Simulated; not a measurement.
# Mo (211): surface energy and levels, part 3 of 3

The task, for Mo: compute energy, relaxation and work function or band edges of the (211) face.

DFT PBE, scalar-relativistic, plane waves, PAW. Earlier steps stand in the parts before.

## 5. Relaxing the (211) slab

Contents of input.yaml:

```yaml
crystal:
  lattice:
    - [2.7370225068, 0.0, 0.0]
    - [0.0, 4.4695390375, 0.0]
    - [0.0, 0.0, 27.9024478323]
  atoms:
    - { symbol: Mo, position: [0.3333333333, 0.5, 0.2687936214] }
    - { symbol: Mo, position: [0.6666666667, 0.0, 0.3150348972] }
    - { symbol: Mo, position: [0.0, 0.5, 0.3612761729] }
    - { symbol: Mo, position: [0.3333333333, 0.0, 0.4075174486] }
    - { symbol: Mo, position: [0.6666666667, 0.5, 0.4537587243] }
    - { symbol: Mo, position: [0.0, 0.0, 0.5] }
    - { symbol: Mo, position: [0.3333333333, 0.5, 0.5462412757] }
    - { symbol: Mo, position: [0.6666666667, 0.0, 0.5924825514] }
    - { symbol: Mo, position: [0.0, 0.5, 0.6387238271] }
    - { symbol: Mo, position: [0.3333333333, 0.0, 0.6849651028] }
    - { symbol: Mo, position: [0.6666666667, 0.5, 0.7312063786] }
basis:
  ecutwfc: 420
kpoints:
  mp_grid: { grid: [13, 8, 1] }
hamiltonian:
  xc: pbe
scf:
  occupations: { method: gaussian, width: 0.1 }
output:
  forces: true
  eigenvalues: true
  write_density: true
  write_potential: true
  elf: true
  volumetric_format: npy
relax:
  adjacent_minimum: "off"
  f_tol: 0.02
  max_steps: 60
efield:
  axis: 3
  dipole_correction: true
```

Run with:

```bash
$ dft run input.yaml --threads 2 --pin off --max-ram 5120MiB --backend cpu --events-out ev --progress --plain --runs-dir out
```

Standard output:

```text
Warning: RAYON_NUM_THREADS=2 ignored (pool sized by the plan → 2); use --threads N
Engine: dft, x86_64-unknown-linux-gnu
Pseudopotentials: kind: paw
Pseudopotential: Mo, paw, valence charge 14, recommended cutoff 420 eV (normal), Mo.paw
Functional definition: PBE
  parameter kappa = 0.804
  parameter beta = 0.06672455060314922
  exchange = pbe_x(kappa = kappa, mu = beta*pi^2/3)
  correlation = pbe_c(beta = beta)
Crystal: 11 atoms, lattice volume = 341.337 Å³
Basis set: ecut = 420 eV, 6715 PW (Γ), exchange–correlation on 40×60×384 points (8 copies of the dense FFT grid, shifted against one another)
Bands: 93, of which v1, the nominal top of the filled ones, is band 77 counted from 1 (76 counted from 0)
Symmetry: 2 space group operations
k-points: 35 of 104 (time reversal used)
Non-local potential: Mo, projectors of the file, l = 0: 3, l = 1: 2, l = 2: 2, l = 3: 1
PAW form: soft (Blöchl's): semilocal exchange-correlation on the pseudo side does not see the compensation charge
PAW one-centre angular grid: Mo, 590 points (default); XC on 64 Gauss nodes
Initial density: superposition of atomic densities (neutral atoms: chi_scale 0, normalization atom), corrected by the library's trained network
Initial wavefunctions: pseudopotential atomic-orbital guess
Functional: x = pbe(κ = 0.804, μ = 0.2195149727645171), c = pbe(β = 0.06672455060314922)
SCF iter   1: F=—  HF=-54511.358870 eV  |F-HF|=—  |Δ(HF+E_count)|=         —  Δρ=3.71e-3  dr2=8.60e-2  ethr=1.77e-3  p=0.000 e·Å  D=1.98e-13 V/Å  ΔV_dip=-0.00 eV  dr2_dipole=1.43e-9  V_vac-E_F(+/−)=3.99/3.99 eV  ⟨swp⟩=8.6  Hψ=15244  notcnv=0
efield: sawtooth ramp at fractional position 0.9500 (placed from the atoms, in the widest stretch of the axis that holds none; the zero of the levels goes with the place), width 0.1000; the density the first Hamiltonian is built on has a dipole p = 0.000 e·Å; the dipole correction subtracts the counter field D = 1.98e-13 V/Å, which shifts the + side's vacuum level by -0.00 eV against the − side's; the planar-averaged density in the ramp window peaks in size at 7.5e-5 e/Å³
preconditioner: auto → LDOS  [metal: Δε(μ)=0.009 eV  Ē_g=3.882 eV  σ=0.100 eV  W_gap=0.05  n_scr=64 (ndim 8)  ℏωp=16.3 eV  f_vac=0.429  D(μ)=7.97/eV (n_scr^D=44)  β→1.0]
SCF iter   2: F=—  HF=-54511.363023 eV  |F-HF|=—  |Δ(HF+E_count)|=   4.15e-3  Δρ=2.35e-3  dr2=5.03e-2  ethr=5.58e-5  p=0.000 e·Å  D=1.46e-6 V/Å  ΔV_dip=-0.00 eV  dr2_dipole=2.35e-8  V_vac-E_F(+/−)=4.02/4.02 eV  ⟨swp⟩=2.3  Hψ=5420  notcnv=0  defer=2
SCF iter   3: F=—  HF=-54511.358231 eV  |F-HF|=—  |Δ(HF+E_count)|=   4.79e-3  Δρ=7.07e-4  dr2=5.27e-3  ethr=3.27e-5  p=-0.000 e·Å  D=-5.96e-8 V/Å  ΔV_dip=0.00 eV  dr2_dipole=2.35e-11  V_vac-E_F(+/−)=4.01/4.01 eV  ⟨swp⟩=2.0  Hψ=4151  notcnv=0  defer=2
SCF iter   4: F=—  HF=-54511.358187 eV  |F-HF|=—  |Δ(HF+E_count)|=   4.39e-5  Δρ=1.90e-4  dr2=2.07e-4  ethr=3.42e-6  p=-0.000 e·Å  D=-3.84e-7 V/Å  ΔV_dip=0.00 eV  dr2_dipole=9.57e-10  V_vac-E_F(+/−)=4.02/4.02 eV  ⟨swp⟩=2.1  Hψ=4273  notcnv=0  defer=1
SCF iter   5: F=—  HF=-54511.358163 eV  |F-HF|=—  |Δ(HF+E_count)|=   2.39e-5  Δρ=4.87e-5  dr2=2.20e-5  ethr=1.35e-7  p=-0.000 e·Å  D=-2.76e-7 V/Å  ΔV_dip=0.00 eV  dr2_dipole=3.33e-10  V_vac-E_F(+/−)=4.03/4.03 eV  ⟨swp⟩=2.9  Hψ=5518  notcnv=0  defer=1
iter 6 did not close the SCF: its close was put off until two iterations running show no level that it waits for move by more than its bar (scf_convergence_deferred on its scf_iter line)
SCF iter   6: F=-54511.358166 eV  HF=-54511.358168 eV  |F-HF|=2.88e-6  |Δ(HF+E_count)|=   5.42e-6  Δρ=2.21e-5  dr2=5.77e-6  ethr=6.49e-9  p=-0.000 e·Å  D=-2.11e-7 V/Å  ΔV_dip=0.00 eV  dr2_dipole=2.42e-11  V_vac-E_F(+/−)=4.03/4.03 eV  ⟨swp⟩=22.4  Hψ=32518  notcnv=0
SCF iter   7: F=-54511.358169 eV  HF=-54511.358169 eV  |F-HF|=1.76e-7  |Δ(HF+E_count)|=   4.05e-7  Δρ=7.06e-6  dr2=4.70e-7  ethr=3.74e-9  p=-0.000 e·Å  D=-8.23e-8 V/Å  ΔV_dip=0.00 eV  dr2_dipole=7.14e-12  V_vac-E_F(+/−)=4.04/4.04 eV  ⟨swp⟩=11.5  Hψ=28170  notcnv=0
SCF 1 converged in 7 iterations: F = -54511.358169 eV  dr2 = 4.70e-7
relax step   1: F+E_penalty+E_count = -54511.35816862 eV  Δ(F+E_penalty+E_count) = +0.000e0 eV  max|allowed force component| = 1.696e0 eV/Å  Δτ_max = 0.0000 Å  (7 SCF iters, dr2 threshold 1.00e-5 eV, accepted)
[... from here on, the SCF cycles and remarks between the steps are left out ...]
relax step   2: F+E_penalty+E_count = -54511.72695080 eV  Δ(F+E_penalty+E_count) = -3.688e-1 eV  max|allowed force component| = 5.697e-1 eV/Å  Δτ_max = 0.1949 Å  (6 SCF iters, dr2 threshold 1.00e-4 eV, accepted)
relax step   3: F+E_penalty+E_count = -54511.77562504 eV  Δ(F+E_penalty+E_count) = -4.867e-2 eV  max|allowed force component| = 1.254e-1 eV/Å  Δτ_max = 0.0846 Å  (6 SCF iters, dr2 threshold 2.03e-5 eV, accepted)
relax step   4: F+E_penalty+E_count = -54511.78607612 eV  Δ(F+E_penalty+E_count) = -1.045e-2 eV  max|allowed force component| = 3.175e-2 eV/Å  Δτ_max = 0.0391 Å  (6 SCF iters, dr2 threshold 9.82e-7 eV, accepted)
relax step   5: F+E_penalty+E_count = -54511.78604745 eV  Δ(F+E_penalty+E_count) = +2.868e-5 eV  max|allowed force component| = 3.980e-2 eV/Å  Δτ_max = 0.0122 Å  (7 SCF iters, rejected (line search))
relax step   6: F+E_penalty+E_count = -54511.78607655 eV  Δ(F+E_penalty+E_count) = -4.301e-7 eV  max|allowed force component| = 3.159e-2 eV/Å  Δτ_max = 0.0000 Å  (7 SCF iters, accepted)
relax step   7: F+E_penalty+E_count = -54511.78604832 eV  Δ(F+E_penalty+E_count) = +2.823e-5 eV  max|allowed force component| = 3.952e-2 eV/Å  Δτ_max = 0.0122 Å  (6 SCF iters, rejected (line search))
relax step   8: F+E_penalty+E_count = -54511.78639061 eV  Δ(F+E_penalty+E_count) = -3.141e-4 eV  max|allowed force component| = 2.976e-3 eV/Å  Δτ_max = 0.0059 Å  (5 SCF iters, accepted)
WARN: The output density's exchange-correlation potential varies sharply where the density is thin. Do not read a vacuum level from v_tot or v_xc, or from such a field of the output density. On a cell that repeats whose density bears no net charge and no dipole along the vacuum's axis use v_es (v_loc + v_h of the components); under efield.dipole_correction with no amplitude use v_es + v_field, which holds any external_charges[].barrier, or the levels of the report's work_function block, which leave it out; under a non-zero efield.amplitude the vacuum is tilted and has no level; on a cell that repeats and bears such a dipole with no correction it is tilted too, and efield.dipole_correction with no amplitude gives each side of its ramp a level where efield: is served; in a cell that repeats whose density bears a net charge (total_charge, or a fill off its count) it is curved and has none; of a slab under crystal.periodic whose density bears no net charge use v_es, which has a level on each side, short of where the two are joined; of another it falls or rises all the way out and has none; of a slab beside external_charges read slab_vacuum_level instead, which it has where they leave it neutral. The grid or the basis barely resolves most such structure, and the values can differ between equally converged runs; as a rule a tighter scf.convergence.dr2_threshold does not remove it. Where the density itself ripples (under the LDA too) a higher basis.ecutwfc lessens it. The files hold the spikes' plane waves up to the density's cutoff. Files: v_tot_of_output_density and the like, and their columns of v_z.tsv (output.write_potential); v_xc_of_output_density and the like, and their columns of v_comp_z.tsv (output.write_potential_components). Measured: with its Gaussian average of σ = 0.25 Å subtracted twice, the exchange-correlation potential is over 0.1 eV at 808 of the grid points where the equally averaged density (valence and model cores) is under 1e-3 e/Å³, and 0.850 eV at the most among them, at an averaged density of 5.0e-8 e/Å³. The input density's (outcome.potential() and, of a run that writes arrays, v_tot and v_xc) is over 0.1 eV, so measured, at 488 points of its own thin density, 0.159 eV at the most. See output.write_potential in the manual, Limitations
SCF converged after 5 iterations
Free energy (F): -54511.786391 eV
Harris-Foulkes:  -54511.786390 eV  (|F-HF|=1.98e-7)
Internal energy: -54511.747832 eV  (E = F + TS)
E sigma→0 (E₀):  -54511.767111 eV
Entropy (-TS):   -0.038559 eV (-3.505 meV/atom)
Fermi energy:    8.667676 eV
Dipole field:    D = -0.000001 V/Å  (p = -0.000001 e·Å, saw-weighted, corrected)
Work function:   Φ+ = 4.0739 eV   Φ− = 4.0739 eV
Levels:          The Fermi level and band energies are counted from a zero that moves with the ramp; work functions are not
--- Per-component energies (eV) ---
  E_band       = -2505.333344
  E_kinetic    = 4844.021048
  E_local      = -210537.413638  (includes V_loc(G=0)·N_el)
  E_nonlocal   = 1574.642114
  E_hartree    = 102855.179892
  E_xc         = -2013.269286
  E_vxc        = -2512.089104  (∫ρ·V_xc dr)
  E_paw        = -35214.828549  (= ΣΔE_a)
  E_vpaw       = -1584.857940  (= ΣTr[D̂ρ^β])
  E_aug_tail   = 0.000463  (compensation charges beyond the density's cutoff)
  E_efield     = 0.000000  (sawtooth field / dipole correction)
  E_vefield    = 0.000000  (∫n·V_field dr)
  E_ewald      = 83979.920124
  E_smearing   = -0.038559  (= −TS)
  E_closure    = 0.000000  (closes the sum)
  Σ components = -54511.786391   (vs F -54511.786391, Δ=0.00e0)
--- Forces (eV/Å), atoms counted from 1 ---
  atom   1  Mo    -0.00259859     0.00000000    -0.00181880
  atom   2  Mo    -0.00118659     0.00000000    -0.00297567
  atom   3  Mo    -0.00017758     0.00000000    -0.00050286
  atom   4  Mo    -0.00229524     0.00000000    -0.00093148
  atom   5  Mo    -0.00046866     0.00000000    -0.00034516
  atom   6  Mo    -0.00000001     0.00000000     0.00000005
  atom   7  Mo     0.00046864     0.00000000     0.00034485
  atom   8  Mo     0.00229520     0.00000000     0.00093166
  atom   9  Mo     0.00017753     0.00000000     0.00050296
  atom  10  Mo     0.00118670     0.00000000     0.00297591
  atom  11  Mo     0.00259861     0.00000000     0.00181897
  max |Σ_I F_I| component: 4.14e-7 eV/Å
--- Band table (eV; the first three rows and the last of 35) ---
  k-point 0: bands = ["-52.6262", "-52.5947", "-52.5382", "-52.4389", "-52.3745", "-52.3703", "-52.3530", "-52.3313", "-52.3297", "-52.1317", "-52.1317", "-27.2460", "-27.1659", "-27.1032", "-27.0466", "-27.0376", "-26.9199", "-26.8232", "-26.7955", "-26.6752", "-26.6486", "-26.5241", "-26.4515", "-26.3533", "-26.3445", "-26.2519", "-26.2322", "-26.0919", "-26.0841", "-26.0676", "-26.0594", "-26.0332", "-25.9986", "-25.9854", "-25.9717", "-25.9505", "-25.9401", "-25.9208", "-25.8798", "-25.8586", "-25.8004", "-25.7998", "-25.7094", "-25.7069", "1.6870", "2.3076", "3.1886", "3.5908", "4.0469", "4.1052", "4.5711", "4.6048", "4.7057", "4.9138", "4.9988", "5.3510", "5.5294", "5.7264", "5.8631", "6.0345", "6.0399", "6.3838", "6.4979", "6.5375", "6.5758", "6.5954", "6.9034", "7.0461", "7.0572", "7.0788", "7.1977", "7.2702", "7.2752", "7.4149", "7.5826", "7.6860", "7.7974", "8.3150", "8.6960", "9.0959", "9.4576", "9.5124", "9.7000", "9.8279", "9.8469", "10.0565", "10.0701", "10.2345", "10.3101", "10.3157", "10.3632", "10.4383", "10.5305"]
[... 3 lines left out ...]
--- Relaxed structure (8 steps of the walk, 6 accepted, 0 SCFs on fresh bases) ---
  F+E_penalty+E_count = -54511.78639061 eV   max|allowed force component| = 2.976e-3 eV/Å
  atoms:
    - { symbol: Mo, position: [0.3108750592018648, 0.49999999999999994, 0.2757755781028807] }
    - { symbol: Mo, position: [0.6501354937644309, 0.0, 0.3142625973527125] }
    - { symbol: Mo, position: [0.010017009335426142, 0.49999999999999994, 0.3609269727099981] }
    - { symbol: Mo, position: [0.33584791213160126, 0.0, 0.40704887487228364] }
    - { symbol: Mo, position: [0.6654570938747905, 0.49999999999999994, 0.4545226145890111] }
    - { symbol: Mo, position: [4.798210661895617e-10, 0.0, 0.5000000001395756] }
    - { symbol: Mo, position: [0.33454290995298686, 0.49999999999999994, 0.5454773857204008] }
    - { symbol: Mo, position: [0.6641520892811523, 0.0, 0.592951125265739] }
    - { symbol: Mo, position: [-0.010017008458400688, 0.49999999999999994, 0.6390730271718392] }
    - { symbol: Mo, position: [0.3498645025021739, 0.0, 0.685737402460101] }
    - { symbol: Mo, position: [0.6891249379341527, 0.49999999999999994, 0.7242244216154576] }
```

It took 6.7 min on 2 threads of Intel Xeon Platinum 8488C (Sapphire Rapids), shared host; peak memory 1.2 GiB.

Relaxation path:

```
step  energy from step 1 (eV/cell)  largest force component (eV/Å)
   1                        0.0000                          1.6962
   2                       -0.3688                          0.5697
   3                       -0.4175                          0.1254
   4                       -0.4279                          0.0317
   5                       -0.4279                          0.0398
   6                       -0.4279                          0.0316
   7                       -0.4279                          0.0395
   8                       -0.4282                          0.0030
```

Step 1 is the start. Steps 5, 7 were tried and not accepted.

Read from this run: work function 4.07 eV.

Plane-averaged electrostatic potential energy of an electron across the slab, counted from the Fermi level:

z (Å), V (eV) and a bar:
```
     1.74       4.07 ##############################
     2.33       4.07 ##############################
     2.62       4.07 ##############################
     3.20       4.07 ##############################
     3.78       4.07 ##############################
     4.36       4.06 ##############################
     4.65       4.04 ##############################
     5.23       3.96 ##############################
     5.81       3.63 #############################
     6.10       3.22 #############################
     6.68       0.75 #########################
     7.27      -8.36 ###########
     7.85     -14.57 #
     8.14     -15.28 
     8.72     -14.68 #
     9.30     -11.68 ######
     9.59     -11.83 #####
    10.17     -13.69 ##
    10.75     -11.76 #####
    11.34     -13.73 ##
    11.63     -12.71 ####
    12.21     -11.47 ######
    12.79     -13.66 ###
    13.08     -12.51 ####
    13.66     -12.98 ####
    14.24     -12.98 ####
    14.82     -12.51 ####
    15.11     -13.66 ###
    15.70     -11.47 ######
    16.28     -12.71 ####
    16.57     -13.73 ##
    17.15     -11.76 #####
    17.73     -13.69 ##
    18.31     -11.83 #####
    18.60     -11.68 ######
    19.18     -14.68 #
    19.76     -15.28 
    20.05     -14.57 #
    20.64      -8.36 ###########
    21.22       0.75 #########################
    21.80       3.22 #############################
    22.09       3.63 #############################
    22.67       3.96 ##############################
    23.25       4.04 ##############################
    23.54       4.06 ##############################
    24.12       4.07 ##############################
    24.71       4.07 ##############################
    25.29       4.07 ##############################
    25.58       4.07 ##############################
    26.16       4.07 ##############################
```

Density in a lattice plane of the grid's cell (edges 2.74 and 27.90 Å, at 0.500 of the third edge), which holds Mo.

Values in e/Å³, 12 rows by 6 columns:
```
0.00 0.00 0.00 0.00 0.00 0.00
0.00 0.00 0.00 0.00 0.00 0.00
0.37 0.22 0.32 1.10 2.42 1.40
2.06 0.95 0.35 0.30 0.48 1.32
0.30 0.45 0.57 0.37 0.26 0.25
0.25 0.28 0.37 0.40 0.37 0.28
0.30 0.25 0.26 0.37 0.57 0.45
2.06 1.32 0.48 0.30 0.35 0.95
0.37 1.40 2.42 1.10 0.32 0.22
0.00 0.00 0.00 0.00 0.00 0.00
0.00 0.00 0.00 0.00 0.00 0.00
0.00 0.00 0.00 0.00 0.00 0.00
```
Columns run along the first of these edges and rows up along the second, over one cell in 6 and 12 even steps from the bottom left corner. Atoms in the plane (fractional): Mo at (0.31, 0.28), Mo at (0.01, 0.36), Mo at (0.67, 0.45), Mo at (0.33, 0.55), Mo at (0.99, 0.64), Mo at (0.69, 0.72).

ELF in the same plane.

Ten even steps from ' ' (0.00) to '@' (0.75):
```
            
            
            
..----..    
::++--##@@**
--==::++%%##
%%@@==--==@@
::--==++==::
++@@++@@++--
==----==----
++--++@@++@@
::::==++==--
%%@@==--==@@
--##%%++::==
::**@@##--++
..    ..----
            
            
            
            
```
Columns run along the first of these edges and rows up along the second, over one cell in 6 and 20 even steps from the bottom left corner. Atoms in the plane (fractional): Mo at (0.31, 0.28), Mo at (0.01, 0.36), Mo at (0.67, 0.45), Mo at (0.33, 0.55), Mo at (0.99, 0.64), Mo at (0.69, 0.72).

Both are smooth fields of the valence electrons: close to the nuclei they are not physical.

Outside the cores ELF peaks at 0.50 between the atoms, 1.7 Å from Mo; 0.46 outside the outer layer, 1.9 Å from Mo.

## 6. What the (211) slab gives

γ = (E_slab − N E_bulk) / (2A); here N = 11 and A = 12.23 Å².

|  | as cut | relaxed |
| --- | --- | --- |
| surface energy, mean of both faces | 3.22 J/m² | 2.94 J/m² |
| work function | 4.04 eV | 4.07 eV |
| dipole along +c (e·Å/cell) | 0.000 | 0.000 |

How the layers moved (bottom to top):

| plane | atoms | spacing to the next, as cut (Å) | relaxed (Å) | change (%) | rumpling (Å) |
| --- | --- | --- | --- | --- | --- |
| 1 | Mo | 1.290 | 1.074 | -16.8 | 0.000 |
| 2 | Mo | 1.290 | 1.302 | +0.9 | 0.000 |
| 3 | Mo | 1.290 | 1.287 | -0.3 | 0.000 |
| 4 | Mo | 1.290 | 1.325 | +2.7 | 0.000 |
| 5 | Mo | 1.290 | 1.269 | -1.7 | 0.000 |
| 6 | Mo | 1.290 | 1.269 | -1.7 | 0.000 |
| 7 | Mo | 1.290 | 1.325 | +2.7 | 0.000 |
| 8 | Mo | 1.290 | 1.287 | -0.3 | 0.000 |
| 9 | Mo | 1.290 | 1.302 | +0.9 | 0.000 |
| 10 | Mo | 1.290 | 1.074 | -16.8 | 0.000 |
| 11 | Mo |  |  |  | 0.000 |

## 7. Outcome

What follows sums up all 3 parts.

| quantity | value |
| --- | --- |
| surface energy, (211), cut with Mo on top | 2.94 J/m² |
| work function, (211), cut with Mo on top | 4.07 eV |

What this shows: On (211) the top spacing contracts by 16.8 %, and relaxation gains 0.281 J/m² a face.
